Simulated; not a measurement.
# Co: spin states, part 2 of 4

Aim: hold the cell of Co and change the physics step by step: no spin polarisation; the two moments start opposed.

DFT PBE; a database cell (COD). «Crystal datasets» are all-electron PAW datasets made for this crystal. The steps go on from the part before.

## Step 4: The two moments start opposed, LAPW

input.yaml reads:

```yaml
crystal:
  lattice:
    - [2.5190008694, 0.0, 0.0]
    - [-1.2595004347, 2.1815187451, 0.0]
    - [0.0, 0.0, 4.091]
  atoms:
    - { symbol: Co, position: [0.3333333333, 0.6666666667, 0.25], spin: 2.0 }
    - { symbol: Co, position: [0.6666666667, 0.3333333333, 0.75], spin: -2.0 }
magnetization:
  spin_polarized: true
kpoints:
  mp_grid: { grid: [19, 19, 10] }
scf:
  occupations: { method: fermi_dirac, width: 0.08 }
hamiltonian:
  xc: pbe
  pseudopotentials: { kind: all_electron, lapw: { basis_error: 0.001 } }
output:
  forces: true
  stress: true
  eigenvalues: true
  populations: true
```

Standard output:

```text
Co: projections on atomic orbitals take those of the free atom 1s2 2s2 2p6 3s2 3p6 3d7 4s2, of charge +0.00 (hamiltonian.pseudopotentials.projection_atoms)
LAPW: plane waves up to 8.908 Å⁻¹, error target 1.0e-3 eV per atom; small_component_spin mean_spin; Co in spheres of 1.255 Å, 17 of its electrons in bands, Dirac shells []
Engine: dft
Pseudopotentials: kind: all_electron
Pseudopotential: Co, LAPW, valence charge 17, Koelling and Harmon's equation, gaussian nucleus
Functional definition: PBE
  parameter kappa = 0.804
  parameter beta = 0.06672455060314922
  exchange = pbe_x(kappa = kappa, mu = beta*pi^2/3)
  correlation = pbe_c(beta = beta)
Crystal: 2 atoms, lattice volume = 22.481 Å³
Basis set: ecut = 302.3176378308619 eV, 287 PW (Γ), exchange–correlation at level 2
Bands: 23, of which v1, the nominal top of the filled ones, is band 17 counted from 1 (16 counted from 0)
Symmetry: 12 space group operations
Space group: P-6m2 (ITA 187), of the structure as read, at distance tolerance 2.8e-5 Å
Magnetic group: BNS 194.267 (UNI 1497), of the structure as read, at distance tolerance 2.8e-5 Å
k-points: 240 of 3610 (time reversal used)
Non-local potential: Co, projectors of the file, none
Initial density: superposition of atomic densities (chi_scale 0.1, normalization cell)
Starting moments: Σ|m| = 4 μB on 2 of 2 sites
Starting magnetic order: antiferromagnet; an inversion exchanges its spin sublattices: spin-degenerate at every k-point
Initial wavefunctions: plane waves of lowest kinetic energy (no species holds an atomic orbital)
Functional: x = pbe(κ = 0.804, μ = 0.2195149727645171), c = pbe(β = 0.06672455060314922)
iter 1 solved again at ethr=3.16e-5 eV; its pass at ethr=1.00e-1 eV (dr2=1.08e-2 eV) is discarded
SCF iter   1: F=—  HF=-75834.684664 eV  |F-HF|=—  |Δ(HF+E_count)|=         —  Δρ=3.04e-2 (↑3.04e-2 ↓3.04e-2)  dr2=1.09e-2  dr2_m=1.87e-1  M=-0.000 μB ∫|m|=2.672 μB  β_m=0.30  ethr=3.16e-5  ⟨swp⟩=3.3  Hψ=85068  notcnv=0
Mixer restart at iter 1: flushing history
preconditioner: auto → none  [metal: Δε(μ)=0.001 eV  Ē_g=9.152 eV  σ=0.080 eV  W_gap=0.00  n_scr=8 (ndim 8)  ℏωp=33.2 eV  f_vac=0.000  D(μ)=4.58/eV (n_scr^D=96)  sad-step TF]
SCF iter   2: F=—  HF=-75834.700694 eV  |F-HF|=—  |Δ(HF+E_count)|=   1.60e-2  Δρ=2.31e-2 (↑2.31e-2 ↓2.31e-2)  dr2=6.82e-3  dr2_m=1.08e-1  M=-0.000 μB ∫|m|=2.605 μB  β_m=0.65  ethr=3.16e-5  ⟨swp⟩=2.1  Hψ=31094  notcnv=0
SCF iter   3: F=—  HF=-75834.898828 eV  |F-HF|=—  |Δ(HF+E_count)|=   1.98e-1  Δρ=9.06e-3 (↑9.06e-3 ↓9.06e-3)  dr2=1.41e-2  dr2_m=9.91e-3  M=0.000 μB ∫|m|=2.225 μB  β_m=0.49  ethr=2.00e-5  ⟨swp⟩=3.0  Hψ=38264  notcnv=0
iter 4 solved again at ethr=2.56e-7 eV; its pass at ethr=2.00e-5 eV (dr2=8.71e-5 eV) is discarded
SCF iter   4: F=—  HF=-75834.709040 eV  |F-HF|=—  |Δ(HF+E_count)|=   1.90e-1  Δρ=1.15e-3 (↑1.15e-3 ↓1.15e-3)  dr2=8.71e-5  dr2_m=2.41e-4  M=0.000 μB ∫|m|=2.268 μB  β_m=0.74  ethr=2.56e-7  ⟨swp⟩=2.0  Hψ=59954  notcnv=0
SCF iter   5: F=—  HF=-75834.710132 eV  |F-HF|=—  |Δ(HF+E_count)|=         —  Δρ=2.75e-4 (↑2.75e-4 ↓2.75e-4)  dr2=1.59e-6  dr2_m=1.47e-5  M=-0.000 μB ∫|m|=2.265 μB  β_m=0.87  ethr=2.56e-7  ⟨swp⟩=3.0  Hψ=33772  notcnv=0
the basis was enlarged: its passes take 700.0 KiB over the memory plan, 2 of 2 planned eigensolver slots
SCF iter   6: F=—  HF=-75834.710403 eV  |F-HF|=—  |Δ(HF+E_count)|=   2.71e-4  Δρ=1.31e-4 (↑1.31e-4 ↓1.31e-4)  dr2=5.70e-7  dr2_m=3.34e-6  M=0.000 μB ∫|m|=2.248 μB  β_m=0.90  ethr=4.69e-9  ⟨swp⟩=3.0  Hψ=36146  notcnv=0
SCF iter   7: F=—  HF=-75834.710410 eV  |F-HF|=—  |Δ(HF+E_count)|=   7.09e-6  Δρ=3.52e-5 (↑3.52e-5 ↓3.52e-5)  dr2=4.75e-8  dr2_m=2.42e-7  M=-0.000 μB ∫|m|=2.240 μB  β_m=0.95  ethr=1.68e-9  ⟨swp⟩=3.0  Hψ=35817  notcnv=0
SCF iter   8: F=—  HF=-75834.710410 eV  |F-HF|=—  |Δ(HF+E_count)|=   5.92e-7  Δρ=3.76e-6 (↑3.76e-6 ↓3.75e-6)  dr2=2.90e-9  dr2_m=2.17e-9  M=0.000 μB ∫|m|=2.238 μB  β_m=0.93  ethr=1.40e-10  ⟨swp⟩=3.0  Hψ=35835  notcnv=0
SCF iter   9: F=-75834.710410 eV  HF=-75834.710410 eV  |F-HF|=1.26e-8  |Δ(HF+E_count)|=   1.62e-8  Δρ=2.18e-6 (↑1.88e-6 ↓2.18e-6)  dr2=4.20e-9  dr2_m=4.20e-10  M=-0.000 μB ∫|m|=2.238 μB  ethr=8.52e-12  ⟨swp⟩=3.0  Hψ=34294  notcnv=0
SCF 1 converged in 9 iterations: F = -75834.710410 eV  dr2 = 4.20e-9
Initial density: read from a saved state, or passed on in memory by an earlier SCF of this step, an earlier step, the calling program or the single point that the run made first
Starting moments: Σ|m| = 4 μB on 2 of 2 sites; this step starts from the density that it was given
Initial wavefunctions: those read from a saved state, or passed on in memory by an earlier step or the calling program
iter 1 solved again at ethr=1.24e-11 eV; its pass at ethr=2.94e-6 eV (dr2=4.20e-9 eV) is discarded
SCF iter   1: F=—  HF=-75834.710410 eV  |F-HF|=—  |Δ(HF+E_count)|=         —  Δρ=2.18e-6 (↑1.88e-6 ↓2.18e-6)  dr2=4.20e-9  dr2_m=4.20e-10  M=-0.000 μB ∫|m|=2.238 μB  ethr=1.24e-11  ⟨swp⟩=4.7  Hψ=55014  notcnv=0
the basis was enlarged: its passes take 700.0 KiB over the memory plan, 2 of 2 planned eigensolver slots
preconditioner: auto → none  [metal: Δε(μ)=0.003 eV  Ē_g=9.015 eV  σ=0.080 eV  W_gap=0.01  n_scr=8 (ndim 8)  ℏωp=33.2 eV  f_vac=0.000  D(μ)=5.18/eV (n_scr^D=98)]
SCF iter   2: F=—  HF=-75835.149919 eV  |F-HF|=—  |Δ(HF+E_count)|=   4.40e-1  Δρ=2.80e-3 (↑2.80e-3 ↓2.58e-3)  dr2=7.78e-3  dr2_m=8.21e-4  M=-3.239 μB ∫|m|=3.509 μB  ethr=1.04e-5  ⟨swp⟩=3.2  Hψ=39704  notcnv=0
SCF iter   3: F=—  HF=-75835.163269 eV  |F-HF|=—  |Δ(HF+E_count)|=   1.33e-2  Δρ=1.02e-3 (↑1.02e-3 ↓4.94e-4)  dr2=1.60e-4  dr2_m=1.10e-4  M=-3.280 μB ∫|m|=3.616 μB  ethr=2.94e-6  ⟨swp⟩=2.9  Hψ=32773  notcnv=0
iter 4 solved again at ethr=2.91e-7 eV; its pass at ethr=2.94e-6 eV (dr2=9.90e-5 eV) is discarded
SCF iter   4: F=—  HF=-75835.163619 eV  |F-HF|=—  |Δ(HF+E_count)|=   3.50e-4  Δρ=3.31e-4 (↑3.31e-4 ↓5.23e-5)  dr2=9.91e-5  dr2_m=4.10e-6  M=-3.288 μB ∫|m|=3.636 μB  ethr=2.91e-7  ⟨swp⟩=2.0  Hψ=52653  notcnv=0
SCF iter   5: F=—  HF=-75835.163610 eV  |F-HF|=—  |Δ(HF+E_count)|=   9.27e-6  Δρ=3.24e-5 (↑3.24e-5 ↓1.57e-6)  dr2=6.79e-7  dr2_m=4.99e-8  M=-3.288 μB ∫|m|=3.636 μB  ethr=1.12e-6  ⟨swp⟩=2.0  Hψ=30676  notcnv=0
SCF iter   6: F=-75835.163610 eV  HF=-75835.163610 eV  |F-HF|=1.72e-9  |Δ(HF+E_count)|=   5.46e-8  Δρ=5.04e-7 (↑5.04e-7 ↓8.23e-8)  dr2=9.01e-11  dr2_m=1.52e-11  M=-3.288 μB ∫|m|=3.636 μB  ethr=1.02e-8  ⟨swp⟩=2.0  Hψ=30676  notcnv=0
SCF iter   7: F=-75835.163610 eV  HF=-75835.163610 eV  |F-HF|=5.38e-10  |Δ(HF+E_count)|=  1.31e-10  Δρ=2.42e-7 (↑2.42e-7 ↓1.24e-7)  dr2=6.16e-12  dr2_m=5.58e-12  M=-3.288 μB ∫|m|=3.636 μB  ethr=1.60e-12 (applied; sched 1.00e-12)  ⟨swp⟩=3.6  Hψ=40533  notcnv=0
SCF 2 converged in 7 iterations: F = -75835.163610 eV  dr2 = 6.16e-12
iter 1 solved again at ethr=1.24e-11 eV; its pass at ethr=2.94e-6 eV (dr2=4.21e-9 eV) is discarded
SCF iter   1: F=—  HF=-75834.710410 eV  |F-HF|=—  |Δ(HF+E_count)|=         —  Δρ=2.18e-6 (↑1.88e-6 ↓2.18e-6)  dr2=4.20e-9  dr2_m=4.20e-10  M=-0.000 μB ∫|m|=2.238 μB  ethr=1.24e-11  ⟨swp⟩=5.6  Hψ=130024  notcnv=0
the basis was enlarged: its passes take 700.0 KiB over the memory plan, 2 of 2 planned eigensolver slots
iter 2 solved again at ethr=2.53e-7 eV; its pass at ethr=2.94e-6 eV (dr2=8.61e-5 eV) is discarded
SCF iter   2: F=—  HF=-75834.710441 eV  |F-HF|=—  |Δ(HF+E_count)|=   3.01e-5  Δρ=1.89e-4 (↑1.81e-4 ↓1.89e-4)  dr2=8.61e-5  dr2_m=5.46e-7  M=0.028 μB ∫|m|=2.238 μB  ethr=2.53e-7  ⟨swp⟩=2.0  Hψ=53426  notcnv=0
SCF iter   3: F=—  HF=-75835.163309 eV  |F-HF|=—  |Δ(HF+E_count)|=   4.53e-1  Δρ=5.54e-4 (↑5.54e-4 ↓4.18e-4)  dr2=3.43e-4  dr2_m=1.39e-5  M=3.283 μB ∫|m|=3.625 μB  ethr=9.05e-7  ⟨swp⟩=4.0  Hψ=44514  notcnv=0
SCF iter   4: F=—  HF=-75835.163615 eV  |F-HF|=—  |Δ(HF+E_count)|=   3.06e-4  Δρ=2.50e-4 (↑4.10e-5 ↓2.50e-4)  dr2=5.85e-5  dr2_m=2.41e-6  M=3.288 μB ∫|m|=3.636 μB  ethr=2.94e-6  ⟨swp⟩=2.0  Hψ=30701  notcnv=0
this SCF's setup event announced max_iter 4: a cap that the engine derives, which gives way to 184 iterations because this look along open shells stands lower than the state that it set out from. From here on the SCF can send more iterations than it announced.
SCF iter   5: F=—  HF=-75835.163610 eV  |F-HF|=—  |Δ(HF+E_count)|=   4.81e-6  Δρ=8.76e-5 (↑1.10e-5 ↓8.76e-5)  dr2=5.65e-6  dr2_m=3.08e-7  M=3.288 μB ∫|m|=3.636 μB  ethr=6.54e-7  ⟨swp⟩=2.0  Hψ=30676  notcnv=0
SCF iter   6: F=—  HF=-75835.163610 eV  |F-HF|=—  |Δ(HF+E_count)|=   5.54e-7  Δρ=1.80e-5 (↑2.48e-6 ↓1.80e-5)  dr2=2.78e-7  dr2_m=1.26e-8  M=3.288 μB ∫|m|=3.636 μB  ethr=7.70e-8  ⟨swp⟩=2.0  Hψ=30676  notcnv=0
SCF iter   7: F=-75835.163610 eV  HF=-75835.163610 eV  |F-HF|=1.37e-9  |Δ(HF+E_count)|=   2.61e-8  Δρ=2.80e-7 (↑2.77e-7 ↓2.80e-7)  dr2=1.78e-10  dr2_m=3.11e-13  M=3.288 μB ∫|m|=3.636 μB  ethr=3.37e-9  ⟨swp⟩=2.0  Hψ=30676  notcnv=0
SCF iter   8: F=-75835.163610 eV  HF=-75835.163610 eV  |F-HF|=1.35e-9  |Δ(HF+E_count)|=  4.37e-11  Δρ=2.78e-7 (↑2.78e-7 ↓2.78e-7)  dr2=1.77e-10  dr2_m=3.08e-13  M=3.288 μB ∫|m|=3.636 μB  ethr=1.38e-12 (applied; sched 1.00e-12)  ⟨swp⟩=3.1  Hψ=35389  notcnv=0
SCF 3 converged in 8 iterations: F = -75835.163610 eV  dr2 = 1.77e-10
iter 1 solved again at ethr=1.00e-12 eV; its pass at ethr=1.00e-1 eV (dr2=1.77e-10 eV) is discarded
SCF iter   1: F=—  HF=-75835.163610 eV  |F-HF|=—  |Δ(HF+E_count)|=         —  Δρ=2.78e-7 (↑2.78e-7 ↓2.77e-7)  dr2=1.77e-10  dr2_m=3.08e-13  M=3.288 μB ∫|m|=3.636 μB  β_m=0.30  ethr=1.61e-12 (applied; sched 1.00e-12)  ⟨swp⟩=8.7  Hψ=62289  notcnv=4
the basis was enlarged: its passes take 700.0 KiB over the memory plan, 2 of 2 planned eigensolver slots
preconditioner: auto → none  [metal: Δε(μ)=0.003 eV  Ē_g=9.244 eV  σ=0.080 eV  W_gap=0.01  n_scr=8 (ndim 8)  ℏωp=33.2 eV  f_vac=0.000  D(μ)=1.88/eV (n_scr^D=22)]
SCF iter   2: F=-75835.163610 eV  HF=-75835.163610 eV  |F-HF|=5.94e-8  |Δ(HF+E_count)|=   2.10e-9  Δρ=5.15e-6 (↑7.50e-7 ↓5.15e-6)  dr2=2.17e-8  dr2_m=9.98e-10  M=3.288 μB ∫|m|=3.636 μB  ethr=1.17e-12 (applied; sched 1.00e-12)  ⟨swp⟩=2.0  Hψ=30690  notcnv=0
SCF 4 converged in 2 iterations: F = -75835.163610 eV  dr2 = 2.17e-8
WARN: the starting moments were not kept: 1 of 2 ended reversed and 1 kept their direction, counting a site from 0.1 of the cell's largest site moment. The largest reversed, site 1 (counted from 0, in the order of the report's site_moments_mub), started with -2.0 μB and closes at +1.7e0 μB in its sphere. The starting moments cancel, and the net magnetisation is 3.3e0 μB in size, over 0.1 of its absolute magnetisation of 3.6e0 μB. The SCF closed on another magnetic arrangement than the starting moments describe; that does not show which of the two is lower. This SCF took its magnetisation from a saved state (the deck's checkpoint.read, a session's seed or a resume), or from the single point or search that the run made first, and not from the starting moments. Where the run's atoms have moved since that state, how it is taken is a key of its own (checkpoint.density_extrapolation: follow_atoms, where typed, takes the whole of its magnetisation to them with its atoms, but for some exceptions; the density_extrapolation keyword of a session's seed is the same key). To be rid of a resumed run's state, run its deck in a fresh run directory. To be rid of the state of a single point that the run made first, give starting moments in the input or, where a deck that gives them still makes one, type scf.lower_state_search: off. To try another start, run it without that state.
SCF converged after 2 iterations
Magnetization: 3.2883 μB (18.6442 up, 15.3558 down)
Absolute magnetization: 3.6360 μB (∫|ρ↑−ρ↓|)
Spin contamination: 0.0611 ħ² per cell (⟨S²⟩ above its minimum at these occupations)
Per-site moments (μB) at R_I (Å): [(1.7002504450931522, 1.254909544116483), (1.7003205352038897, 1.254909544116483)]
Free energy (F): -75835.163610 eV
Harris-Foulkes:  -75835.163610 eV  (|F-HF|=5.94e-8)
Internal energy: -75835.123687 eV  (E = F + TS)
E sigma→0 (E₀):  -75835.143649 eV
Entropy (-TS):   -0.039922 eV (-19.961 meV/atom)
Fermi energy:    18.300025 eV
--- Per-component energies (eV) ---
  E_band       = -500.018681
  E_kinetic    = 76960.515533
  E_xc         = -3249.002406
  E_electrostatic = -149546.636815  (all electrons and nuclei)
  E_smearing   = -0.039922  (= −TS)
  E_closure    = 0.000000  (closes the sum)
  E_atoms      = -75818.578525  (free atoms, spherical and without spin; not in F)
  Σ components = -75835.163610   (vs F -75835.163610, Δ=0.00e0)
  Basis errors (estimates in eV, not in F): energy 2.1e-4 per atom: plane waves 2.1e-4 (1.1e-4 summed), levels above the bands 6.9e-53, relativity 7.9e-9, radial functions 3.6e-6, core shells 5.6e-10; eigenvalues (radial functions only) 8.6e-7; not estimated: angular momenta, meshes, grids; target (lapw.basis_error) 1.0e-3; muffin-tin radii Co 1.255 Å
--- Forces (eV/Å), atoms counted from 1 ---
  atom   1  Co     0.00000000     0.00000000     0.00000000
  atom   2  Co     0.00000000    -0.00000000     0.00000000
  max |Σ_I F_I| component: 1.85e-17 eV/Å
--- Stress (GPa, compression-positive) ---
       -6.355694      -0.000000       0.000000
       -0.000000      -6.355694       0.000000
        0.000000       0.000000      -7.284344
  P = ⅓ Tr σ = -6.6652 GPa (-66.652 kbar)
--- Band table (eV; the first three rows and the last of 480) ---
  k-point 0 ↑: bands = ["-77.7678", "-77.7203", "-41.1492", "-40.8999", "-40.8999", "-40.8635", "-40.8585", "-40.8585", "9.4834", "13.2624", "15.6919", "15.7319", "15.7319", "16.0240", "16.0240", "16.3629", "16.3629", "17.3988", "17.3988", "18.0943", "24.2205", "39.8107", "42.0971"]
  k-point 1 ↑: bands = ["-77.7666", "-77.7214", "-41.1423", "-40.8988", "-40.8988", "-40.8705", "-40.8595", "-40.8595", "9.5813", "13.2395", "15.6674", "15.7055", "15.7055", "15.9981", "15.9981", "16.4230", "16.4230", "17.3937", "17.3937", "17.6884", "24.8245", "39.7809", "42.0631"]
  k-point 2 ↑: bands = ["-77.7632", "-77.7248", "-41.1223", "-40.8959", "-40.8959", "-40.8911", "-40.8625", "-40.8625", "9.8709", "13.1407", "15.5993", "15.6564", "15.6564", "15.9289", "15.9289", "16.5696", "16.5696", "16.8348", "17.3726", "17.3726", "26.2988", "39.4429", "40.3871"]
  k-point 239 ↓: bands = ["-75.5996", "-75.5995", "-39.0464", "-39.0463", "-38.9780", "-38.9780", "-38.8547", "-38.8547", "15.6661", "15.6661", "16.0364", "16.0364", "16.6188", "16.6189", "18.1542", "18.1543", "19.3737", "19.3738", "24.0971", "24.0972", "26.2975", "26.2975", "28.1870"]
--- Löwdin populations: 2 sites ---
  site symbol       q [e]    m [muB]
     0     Co     26.7835     1.7125
     1     Co     26.7834     1.7126
  spilling = 0.008021 (of n_electrons = 54.000000)
```

Wall time 10 min (1 thread, shared host).

This run gives: pressure -6.67 GPa; no gap; spin moments Co1 1.70, Co2 1.70 μB.

[end of part 2 of 4]
